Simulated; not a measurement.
# Ta: single points about a listed cell

How do energy, forces, pressure and gap of Ta change under moves of single atoms, random distortions, further strains and shifts, swapped elements, distortions that keep the symmetry, other functionals? Each case is one self-consistent run.

Computed with an electronic-structure code (DFT PBE, scalar-relativistic, plane waves, PAW, unless a step's input says otherwise).

### 1 Starting point

The structure is hexagonal, space group P6_3/mmc (No. 194). The conventional cell has a = 2.900 Å, b = 2.900 Å, c = 5.166 Å, α = 90.00°, β = 90.00°, γ = 120.00°. Ta (site symmetry -6m2) is surrounded by 12 Ta at 2.90 to 3.08 Å.

Coordinates:

```
Ta
1.0
     2.90037    0.00000    0.00000
    -1.45019    2.51180    0.00000
     0.00000    0.00000    5.16627
Ta
2
Direct
  0.66667 0.33333 0.75000
  0.33333 0.66667 0.25000
```

The structure comes from the Materials Project (structure only).

### 2 A single atom displaced

What differs from the listed cell: atom 2 (Ta) moved by 0.15 Å.

input.yaml

```yaml
crystal:
  lattice:
    - [2.9003720726, 0.0, 0.0]
    - [-1.4501860363, 2.5117958953, 0.0]
    - [0.0, 0.0, 5.166274]
  atoms:
    - { symbol: Ta, position: [0.66666667, 0.33333333, 0.75] }
    - { symbol: Ta, position: [0.3122753042, 0.6957414846, 0.2656147351] }
basis:
  ecutwfc: 420
kpoints:
  mp_grid: { grid: [15, 15, 8] }
hamiltonian:
  xc: pbe
scf:
  occupations: { method: gaussian, width: 0.1 }
output:
  forces: true
  stress: true
  eigenvalues: true
```

Launch:

```console
dft run input.yaml --threads 1 --pin off --max-ram 1331MiB --backend cpu --events-out ev --progress --plain --runs-dir out
```

The log of the run (excerpt; [...] marks lines left out):

```text
Warning: RAYON_NUM_THREADS=1 ignored (pool sized by the plan → 1); use --threads N
[...]
Pseudopotentials: kind: paw
Pseudopotential: Ta, paw, valence charge 13, recommended cutoff 420 eV (normal), Ta.paw
Functional definition: PBE
[...]
Crystal: 2 atoms, lattice volume = 37.637 Å³
Basis set: ecut = 420 eV, 725 PW (Γ), exchange–correlation on 40×40×72 points (8 copies of the dense FFT grid, shifted against one another)
Bands: 17, of which v1, the nominal top of the filled ones, is band 13 counted from 1 (12 counted from 0)
Symmetry: 2 space group operations
Space group: P-1 (ITA 2), of the structure as read, at distance tolerance 3.4e-5 Å
k-points: 901 of 1800
[...]
SCF iter   1: F=—  HF=-19863.926808 eV  |F-HF|=—  |Δ(HF+E_count)|=         —  Δρ=6.02e-3  dr2=9.72e-3  ethr=1.77e-3  ⟨swp⟩=5.3  Hψ=68210  notcnv=0
[...]
SCF iter   6: F=-19863.924710 eV  HF=-19863.924710 eV  |F-HF|=2.69e-9  |Δ(HF+E_count)|=   1.91e-9  Δρ=5.19e-6  dr2=5.76e-9  ethr=3.85e-10  ⟨swp⟩=4.6  Hψ=51863  notcnv=0
[...]
SCF converged after 6 iterations
Free energy (F): -19863.924710 eV
[...]
E sigma→0 (E₀):  -19863.918289 eV
Entropy (-TS):   -0.012842 eV (-6.421 meV/atom)
Fermi energy:    18.153003 eV
[...]
--- Forces (eV/Å), atoms counted from 1 ---
  atom   1  Ta     0.18089812    -0.10699079     0.88833841
  atom   2  Ta    -0.18089812     0.10699079    -0.88833841
[...]
--- Stress (GPa, compression-positive) ---
       -1.315682       1.991726       0.358695
        1.991726       1.572110      -0.238941
        0.358695      -0.238941      -1.231482
  P = ⅓ Tr σ = -0.3250 GPa (-3.250 kbar)
--- Band table (eV; the first three rows and the last of 901) ---
  k-point 0: bands = ["-49.4097", "-49.3476", "-16.3729", "-15.5393", "-15.4330", "-15.4214", "-15.3637", "-15.3240", "10.0048", "13.2630", "17.5035", "18.1083", "18.6838", "18.8254", "19.2407", "19.3978", "20.8683"]
[...]
```

Run time: 53 s. Hardware: 1 thread of an x86-64 CPU, shared host; peak memory 0.72 GiB.

Sizes of the forces (eV/Å): Ta1 0.91, Ta2 0.91.

### 3 Another functional, on a distorted cell: r2SCAN

Against the listed cell: strain xx, yy, zz, yz, xz, xy = +0.3, +0.3, +0.3, +0.0, +0.0, +0.0 %.

input.yaml

```yaml
crystal:
  lattice:
    - [2.9079420437, 0.0, 0.0]
    - [-1.4539710219, 2.5183516826, 0.0]
    - [0.0, 0.0, 5.1797579751]
  atoms:
    - { symbol: Ta, position: [0.66666667, 0.33333333, 0.75] }
    - { symbol: Ta, position: [0.33333333, 0.66666667, 0.25] }
basis:
  ecutwfc: 500
kpoints:
  mp_grid: { grid: [18, 18, 8] }
hamiltonian:
  xc: r2scan
scf:
  occupations: { method: gaussian, width: 0.1 }
output:
  forces: true
  stress: true
  eigenvalues: true
```

Launch:

```console
dft run input.yaml --threads 1 --pin off --max-ram 1331MiB --backend cpu --events-out ev --progress --plain --runs-dir out
```

The log of the run (excerpt; [...] marks lines left out):

```text
Warning: RAYON_NUM_THREADS=1 ignored (pool sized by the plan → 1); use --threads N
[...]
Pseudopotentials: kind: paw
Pseudopotential: Ta, paw, valence charge 13, recommended cutoff 500 eV (meta_gga), Ta.paw
Functional definition: r2SCAN
[...]
Crystal: 2 atoms, lattice volume = 37.933 Å³
Basis set: ecut = 500 eV, 943 PW (Γ), exchange–correlation on 96×96×160 points (64 copies of the dense FFT grid, shifted against one another)
Bands: 17, of which v1, the nominal top of the filled ones, is band 13 counted from 1 (12 counted from 0)
Symmetry: 24 space group operations
Space group: P63/mmc (ITA 194), of the structure as read, at distance tolerance 3.4e-5 Å
k-points: 185 of 2592
[...]
SCF iter   1: F=—  HF=-19887.990483 eV  |F-HF|=—  |Δ(HF+E_count)|=         —  Δρ=8.15e-3  dr2=1.14e-2  dr2_τ=2.89e-2  ethr=1.77e-3  ⟨swp⟩=5.4  Hψ=15265  notcnv=0
[...]
SCF iter   6: F=-19888.020188 eV  HF=-19888.020188 eV  |F-HF|=4.79e-8  |Δ(HF+E_count)|=   3.09e-7  Δρ=1.75e-5  dr2=5.54e-8  dr2_τ=6.69e-9  ethr=3.85e-10  ⟨swp⟩=6.2  Hψ=14573  notcnv=0
[...]
SCF converged after 6 iterations
Free energy (F): -19888.020188 eV
[...]
E sigma→0 (E₀):  -19888.013873 eV
Entropy (-TS):   -0.012630 eV (-6.315 meV/atom)
Fermi energy:    17.879999 eV
[...]
--- Forces (eV/Å), atoms counted from 1 ---
  atom   1  Ta     0.00000000     0.00000000     0.00000000
  atom   2  Ta    -0.00000000    -0.00000000     0.00000000
[...]
--- Stress (GPa, compression-positive) ---
       -4.548883       0.000000       0.000000
        0.000000      -4.548883       0.000000
        0.000000       0.000000      -5.297322
  P = ⅓ Tr σ = -4.7984 GPa (-47.984 kbar)
--- Band table (eV; the first three rows and the last of 185) ---
  k-point 0: bands = ["-51.5628", "-51.5002", "-17.8575", "-17.0246", "-16.9082", "-16.9082", "-16.8264", "-16.8264", "9.3310", "12.7778", "17.3080", "17.4949", "18.5782", "18.5782", "19.1549", "19.1549", "21.1134"]
[...]
```

It took 24 s on 1 thread of an x86-64 CPU, shared host; peak memory 0.52 GiB.

### 4 A change within the space group

What differs from the listed cell: strain xx, yy, zz, yz, xz, xy = -3.6, -3.6, -2.1, +0.0, +0.0, +0.0 %.

input.yaml

```yaml
crystal:
  lattice:
    - [2.7970028119, 0.0, 0.0]
    - [-1.398501406, 2.4222754896, 0.0]
    - [0.0, 0.0, 5.0596421046]
  atoms:
    - { symbol: Ta, position: [0.66666667, 0.33333333, 0.75] }
    - { symbol: Ta, position: [0.33333333, 0.66666667, 0.25] }
basis:
  ecutwfc: 420
kpoints:
  mp_grid: { grid: [15, 15, 8] }
hamiltonian:
  xc: pbe
scf:
  occupations: { method: gaussian, width: 0.1 }
output:
  forces: true
  stress: true
  eigenvalues: true
```

Launch:

```console
dft run input.yaml --threads 1 --pin off --max-ram 1331MiB --backend cpu --events-out ev --progress --plain --runs-dir out
```

The log of the run (excerpt; [...] marks lines left out):

```text
Warning: RAYON_NUM_THREADS=1 ignored (pool sized by the plan → 1); use --threads N
[...]
Pseudopotentials: kind: paw
Pseudopotential: Ta, paw, valence charge 13, recommended cutoff 420 eV (normal), Ta.paw
Functional definition: PBE
[...]
Crystal: 2 atoms, lattice volume = 34.280 Å³
Basis set: ecut = 420 eV, 677 PW (Γ), exchange–correlation on 40×40×72 points (8 copies of the dense FFT grid, shifted against one another)
Bands: 17, of which v1, the nominal top of the filled ones, is band 13 counted from 1 (12 counted from 0)
Symmetry: 24 space group operations
Space group: P63/mmc (ITA 194), of the structure as read, at distance tolerance 3.2e-5 Å
k-points: 135 of 1800
[...]
SCF iter   1: F=—  HF=-19863.758589 eV  |F-HF|=—  |Δ(HF+E_count)|=         —  Δρ=6.44e-3  dr2=1.12e-2  ethr=1.77e-3  ⟨swp⟩=5.1  Hψ=10407  notcnv=0
[...]
SCF iter   6: F=-19863.754968 eV  HF=-19863.754968 eV  |F-HF|=3.78e-10  |Δ(HF+E_count)|=   3.66e-9  Δρ=3.42e-6  dr2=1.99e-9  ethr=2.77e-10  ⟨swp⟩=2.8  Hψ=7844  notcnv=0
[...]
SCF converged after 6 iterations
Free energy (F): -19863.754968 eV
[...]
E sigma→0 (E₀):  -19863.749830 eV
Entropy (-TS):   -0.010277 eV (-5.139 meV/atom)
Fermi energy:    20.155404 eV
[...]
--- Forces (eV/Å), atoms counted from 1 ---
  atom   1  Ta    -0.00000000     0.00000000     0.00000000
  atom   2  Ta     0.00000000    -0.00000000     0.00000000
[...]
--- Stress (GPa, compression-positive) ---
       22.497624       0.000000       0.000000
        0.000000      22.497624       0.000000
        0.000000       0.000000      15.344643
  P = ⅓ Tr σ = 20.1133 GPa (201.133 kbar)
--- Band table (eV; the first three rows and the last of 135) ---
  k-point 0: bands = ["-47.1898", "-47.1055", "-14.3365", "-13.2615", "-13.0604", "-13.0604", "-12.9606", "-12.9606", "11.6450", "14.9044", "19.2855", "20.1820", "20.7741", "20.7741", "21.3778", "21.3778", "23.5695"]
[...]
```

Wall time 7.7 s (1 thread of an x86-64 CPU, shared host); peak memory 0.36 GiB.

### 5 A change within the space group

Against the listed cell: strain xx, yy, zz, yz, xz, xy = +0.9, +0.9, +2.4, +0.0, +0.0, +0.0 %.

Changes to input.yaml since step 4:

```diff
@@ -2,5 +2,5 @@
   lattice:
-    - [2.7970028119, 0.0, 0.0]
-    - [-1.398501406, 2.4222754896, 0.0]
-    - [0.0, 0.0, 5.0596421046]
+    - [2.9264174138, 0.0, 0.0]
+    - [-1.4632087069, 2.5343518224, 0.0]
+    - [0.0, 0.0, 5.2901612505]
   atoms:
@@ -11,3 +11,3 @@
 kpoints:
-  mp_grid: { grid: [15, 15, 8] }
+  mp_grid: { grid: [18, 18, 8] }
 hamiltonian:
```

Launch:

```console
dft run input.yaml --threads 1 --pin off --max-ram 1331MiB --backend cpu --events-out ev --progress --plain --runs-dir out
```

The log of the run (excerpt; [...] marks lines left out):

```text
Warning: RAYON_NUM_THREADS=1 ignored (pool sized by the plan → 1); use --threads N
[...]
Pseudopotentials: kind: paw
Pseudopotential: Ta, paw, valence charge 13, recommended cutoff 420 eV (normal), Ta.paw
Functional definition: PBE
[...]
Crystal: 2 atoms, lattice volume = 39.235 Å³
Basis set: ecut = 420 eV, 749 PW (Γ), exchange–correlation on 40×40×72 points (8 copies of the dense FFT grid, shifted against one another)
Bands: 17, of which v1, the nominal top of the filled ones, is band 13 counted from 1 (12 counted from 0)
Symmetry: 24 space group operations
Space group: P63/mmc (ITA 194), of the structure as read, at distance tolerance 3.4e-5 Å
k-points: 185 of 2592
[...]
SCF iter   1: F=—  HF=-19863.901280 eV  |F-HF|=—  |Δ(HF+E_count)|=         —  Δρ=5.56e-3  dr2=9.16e-3  ethr=1.77e-3  ⟨swp⟩=5.2  Hψ=14151  notcnv=0
[...]
SCF iter   6: F=-19863.899398 eV  HF=-19863.899398 eV  |F-HF|=1.23e-9  |Δ(HF+E_count)|=   8.82e-9  Δρ=4.81e-6  dr2=4.12e-9  ethr=2.97e-10  ⟨swp⟩=2.5  Hψ=10837  notcnv=0
[...]
SCF converged after 6 iterations
Free energy (F): -19863.899398 eV
[...]
E sigma→0 (E₀):  -19863.892545 eV
Entropy (-TS):   -0.013705 eV (-6.853 meV/atom)
Fermi energy:    17.300614 eV
[...]
--- Forces (eV/Å), atoms counted from 1 ---
  atom   1  Ta     0.00000000    -0.00000000    -0.00000000
  atom   2  Ta     0.00000000     0.00000000     0.00000000
[...]
--- Stress (GPa, compression-positive) ---
       -6.749749       0.000000      -0.000000
        0.000000      -6.749749      -0.000000
       -0.000000      -0.000000      -9.686160
  P = ⅓ Tr σ = -7.7286 GPa (-77.286 kbar)
--- Band table (eV; the first three rows and the last of 185) ---
  k-point 0: bands = ["-50.3509", "-50.3062", "-17.2159", "-16.5446", "-16.3826", "-16.3826", "-16.3177", "-16.3177", "9.3366", "12.5207", "16.6724", "16.9757", "17.9474", "17.9474", "18.4439", "18.4439", "20.2861"]
[...]
```

Run time: 12 s. Hardware: 1 thread of an x86-64 CPU, shared host; peak memory 0.4 GiB.

[end of part 1 of 2]
